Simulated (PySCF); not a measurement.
# CH4BFO (SMILES OCBF) at 6 levels

Wanted: a comparison of 6 runs (BHLYP/def2-SVPD, BLYP/def2-SVPD, M06-2X/def2-SVPD, M06-L/def2-SVPD, PBE/def2-SVPD, PBE0/def2-SVPD) of CH4BFO. 

The calculation is run with PySCF 2.14.0.

## (1) Starting point

CH4BFO has 8 atoms, charge 0, and is taken as a singlet. As SMILES, `OCBF`. The coordinates come from a PBE0-D4/def2-TZVP relaxation. This is one conformer, not always the lowest.

Bond lengths: O1–C2 1.408 Å, C2–B3 1.560 Å, B3–F4 1.317 Å, O1–H5 0.959 Å, C2–H6 1.105 Å, C2–H7 1.105 Å, B3–H8 1.201 Å. Angles: O1–C2–B3 113.4°, C2–B3–F4 121.5°, O1–C2–H6 112.5°, O1–C2–H7 112.5°, B3–C2–H6 106.7°, B3–C2–H7 106.6°, C2–O1–H5 108.9°, C2–B3–H8 120.7°, F4–B3–H8 117.8°, H6–C2–H7 104.5°.

## (2) The energy at BHLYP/def2-SVPD (run 1)

Contents of input.py:

```python
from pyscf import gto, dft

mol = gto.Mole()
mol.atom = '''
O     -1.240500     0.762600    -0.169300
C      0.117900     0.425000    -0.013600
B      0.368600    -1.112000     0.076000
F     -0.622900    -1.976700     0.007200
H     -1.319100     1.717500    -0.217300
H      0.563100     0.872000     0.893700
H      0.744200     0.799800    -0.843400
H      1.481000    -1.545400     0.210800
'''
mol.verbose = 3
mol.basis = 'def2-svpd'
mol.max_memory = 1860
mol.build()

myscf = dft.RKS(mol)
myscf.xc = 'bhandhlyp'
myscf.conv_tol = 1e-10
myscf.grids.level = 5
myscf.kernel()
if not myscf.converged:
    myscf = myscf.newton().run(myscf.mo_coeff, myscf.mo_occ)

e_tot = myscf.e_tot
print('E = %.10f Eh' % e_tot)
```

On the command line:

```console
OMP_NUM_THREADS=1 python input.py
```

What it wrote:

```text
converged SCF energy = -240.186971750467
E = -240.1869717505 Eh
```

Wall time 27 s (1 thread of Arm Neoverse V1, shared host); peak memory 0.64 GiB.

## (3) The energy at BLYP/def2-SVPD (run 2)

Contents of input.xyz:

```xyz
8
CH4BFO
O     -1.240500     0.762600    -0.169300
C      0.117900     0.425000    -0.013600
B      0.368600    -1.112000     0.076000
F     -0.622900    -1.976700     0.007200
H     -1.319100     1.717500    -0.217300
H      0.563100     0.872000     0.893700
H      0.744200     0.799800    -0.843400
H      1.481000    -1.545400     0.210800
```

Contents of input.py:

```python
from pyscf import gto, dft

mol = gto.M(
    atom='input.xyz',
    basis='def2-svpd',
    max_memory=1860,
    verbose=3,
    charge=0,
)

mf = dft.RKS(mol)
mf.xc = 'blyp'
mf.grids.level = 5
mf.conv_tol = 1e-10
mf.kernel()
if not mf.converged:
    mf = mf.newton().run(mf.mo_coeff, mf.mo_occ)

etot = mf.e_tot
print('Final energy', etot)
```

On the command line:

```console
OMP_NUM_THREADS=1 python input.py
```

What it wrote:

```text
converged SCF energy = -240.242367459541
Final energy -240.24236745954101
```

Wall time 25 s (1 thread of Arm Neoverse V1, shared host); peak memory 0.64 GiB.

Runs 3 to 5 aren't shown in full; the table further down has their settings and results.

## (4) A single-point energy at PBE0/def2-SVPD (run 6)

Contents of job.py:

```python
from pyscf import gto, dft

mol = gto.M(
    atom='''
O       -1.240500       0.762600      -0.169300
C        0.117900       0.425000      -0.013600
B        0.368600      -1.112000       0.076000
F       -0.622900      -1.976700       0.007200
H       -1.319100       1.717500      -0.217300
H        0.563100       0.872000       0.893700
H        0.744200       0.799800      -0.843400
H        1.481000      -1.545400       0.210800
''',
    verbose=4,
    basis='def2-svpd',
    charge=0,
    max_memory=1860,
)

mf = dft.RKS(mol, xc='pbe0')
mf.conv_tol = 1e-10
mf.grids.level = 5
mf.kernel()
if not mf.converged:
    mf = mf.newton().run(mf.mo_coeff, mf.mo_occ)

e_tot = mf.e_tot
print('E(%s) = %.9f' % ('PBE0', e_tot))
```

On the command line:

```console
OMP_NUM_THREADS=1 python job.py
```

What it wrote:

```text
PySCF version 2.14.0

[INPUT] num. atoms = 8
[INPUT] num. electrons = 32
[INPUT] charge = 0
[INPUT] spin (= nelec alpha-beta = 2S) = 0
[INPUT] symmetry False subgroup None
[INPUT] Mole.unit = angstrom
[INPUT] Symbol           X                Y                Z      unit          X                Y                Z       unit  Magmom
[INPUT]  1 O     -1.240500000000   0.762600000000  -0.169300000000 AA   -2.344205257523   1.441105142593  -0.319930632889 Bohr   0.0
[INPUT]  2 C      0.117900000000   0.425000000000  -0.013600000000 AA    0.222798710086   0.803133602940  -0.025700275294 Bohr   0.0
[INPUT]  3 B      0.368600000000  -1.112000000000   0.076000000000 AA    0.696553049515  -2.101375450516   0.143619185467 Bohr   0.0
[INPUT]  4 F     -0.622900000000  -1.976700000000   0.007200000000 AA   -1.177110402992  -3.735421630428   0.013606028097 Bohr   0.0
[INPUT]  5 H     -1.319100000000   1.717500000000  -0.217300000000 AA   -2.492737730914   3.245604618940  -0.410637486868 Bohr   0.0
[INPUT]  6 H      0.563100000000   0.872000000000   0.893700000000 AA    1.064104780743   1.647841180621   1.688848237524 Bohr   0.0
[INPUT]  7 H      0.744200000000   0.799800000000  -0.843400000000 AA    1.406334181901   1.511402954427  -1.593795013458 Bohr   0.0
[INPUT]  8 H      1.481000000000  -1.545400000000   0.210800000000 AA    2.798684390481  -2.920382752903   0.398354267058 Bohr   0.0

nuclear repulsion = 111.22661672737
number of shells = 50
number of NR pGTOs = 166
number of NR cGTOs = 118
basis = def2-svpd
ecp = {}

******** <class 'pyscf.dft.rks.RKS'> ********
method = RKS
initial guess = minao
damping factor = 0
level_shift factor = 0
DIIS = <class 'pyscf.scf.diis.CDIIS'>
diis_start_cycle = 1
diis_space = 8
diis_damp = 0
SCF conv_tol = 1e-10
SCF conv_tol_grad = None
SCF max_cycles = 50
direct_scf = True
direct_scf_tol = 1e-13
XC library pyscf.dft.libxc version 7.0.0
    S. Lehtola, C. Steigemann, M. J.T. Oliveira, and M. A.L. Marques.,  SoftwareX 7, 1–5 (2018)
XC functionals = pbe0
radial grids:
    Treutler-Ahlrichs [JCP 102, 346 (1995); DOI:10.1063/1.469408] (M4) radial grids

becke partition: Becke, JCP 88, 2547 (1988); DOI:10.1063/1.454033
pruning grids: <function nwchem_prune>
grids dens level: 5
symmetrized grids: False
atomic radii adjust function: <function treutler_atomic_radii_adjust>
small_rho_cutoff = 0
Set gradient conv threshold to 1e-05
Initial guess from minao.
tot grids = 267152
init E= -240.278282149236
  HOMO = -0.353244138535674  LUMO = -0.0728913202123502  gap/eV = 7.62879
cycle= 1 E= -239.958061245173  delta_E= 0.32  |g|= 0.653  |ddm|= 3.21
  HOMO = -0.186548337808953  LUMO = -0.0112359532102779  gap/eV = 4.77049
cycle= 2 E= -239.845194556529  delta_E= 0.113  |g|= 1.03  |ddm|= 1.21
  HOMO = -0.307691358930271  LUMO = -0.0191039824024108  gap/eV = 7.85286
cycle= 3 E= -240.03857577448  delta_E= -0.193  |g|= 0.0515  |ddm|= 0.707
  HOMO = -0.306826364191318  LUMO = -0.0227764502451038  gap/eV = 7.72939
cycle= 4 E= -240.039042688299  delta_E= -0.000467  |g|= 0.0203  |ddm|= 0.0654
  HOMO = -0.30449872391786  LUMO = -0.0211644361417673  gap/eV = 7.70992
cycle= 5 E= -240.039135079013  delta_E= -9.24e-05  |g|= 0.00619  |ddm|= 0.0244
  HOMO = -0.305536089281381  LUMO = -0.021139541643866  gap/eV = 7.73882
cycle= 6 E= -240.03914287498  delta_E= -7.8e-06  |g|= 0.00163  |ddm|= 0.00611
  HOMO = -0.30542870489239  LUMO = -0.0212177976873944  gap/eV = 7.73377
cycle= 7 E= -240.039143307502  delta_E= -4.33e-07  |g|= 0.00034  |ddm|= 0.00139
  HOMO = -0.305449291708884  LUMO = -0.0212283210816344  gap/eV = 7.73405
cycle= 8 E= -240.039143328101  delta_E= -2.06e-08  |g|= 6.37e-05  |ddm|= 0.000353
  HOMO = -0.305450051776657  LUMO = -0.0212165850674113  gap/eV = 7.73439
cycle= 9 E= -240.039143329192  delta_E= -1.09e-09  |g|= 1.15e-05  |ddm|= 0.000124
  HOMO = -0.305449143889817  LUMO = -0.0212188351302771  gap/eV = 7.73430
cycle= 10 E= -240.039143329229  delta_E= -3.69e-11  |g|= 1.33e-06  |ddm|= 1.97e-05
  HOMO = -0.305448833456119  LUMO = -0.0212186357771134  gap/eV = 7.73430
Extra cycle  E= -240.039143329229  delta_E= -6.82e-13  |g|= 1.4e-06  |ddm|= 3.44e-06
converged SCF energy = -240.039143329229
E(PBE0) = -240.039143329
```

It took 25 s on 1 thread of Arm Neoverse V1, shared host; peak memory 0.64 GiB.

## (5) Overview of the runs

| run | level | energy (Eh) | dipole moment (D) | HOMO energy (eV) | LUMO energy (eV) | wall time |
| --- | --- | --- | --- | --- | --- | --- |
| 1 | BHLYP/def2-SVPD | -240.186972 | 2.91 | -9.95 | 0.49 | 27 s |
| 2 | BLYP/def2-SVPD | -240.242367 | 2.62 | -6.57 | -1.52 | 25 s |
| 3 | M06-2X/def2-SVPD | -240.202233 | 2.81 | -9.91 | 0.45 | 58 s |
| 4 | M06-L/def2-SVPD | -240.265065 | 2.67 | -6.91 | -1.00 | 58 s |
| 5 | PBE/def2-SVPD | -240.027154 | 2.62 | -6.64 | -1.64 | 25 s |
| 6 | PBE0/def2-SVPD | -240.039143 | 2.77 | -8.31 | -0.58 | 25 s |

## (6) Outcome

```
            quantity          value
 run 6: total energy  -240.03914 Eh
run 6: dipole moment         2.77 D
  run 6: HOMO energy       -8.31 eV
  run 6: LUMO energy       -0.58 eV
run 6: HOMO–LUMO gap        7.73 eV
```

In words: The dipole moment (its size) runs from 2.62 D (PBE/def2-SVPD) to 2.91 D (BHLYP/def2-SVPD). The HOMO–LUMO gap runs from 5.00 eV (PBE/def2-SVPD) to 10.44 eV (BHLYP/def2-SVPD). Totals of different functionals can't be ranked against each other. All runs together took 3.6 min, the longest 58 s.
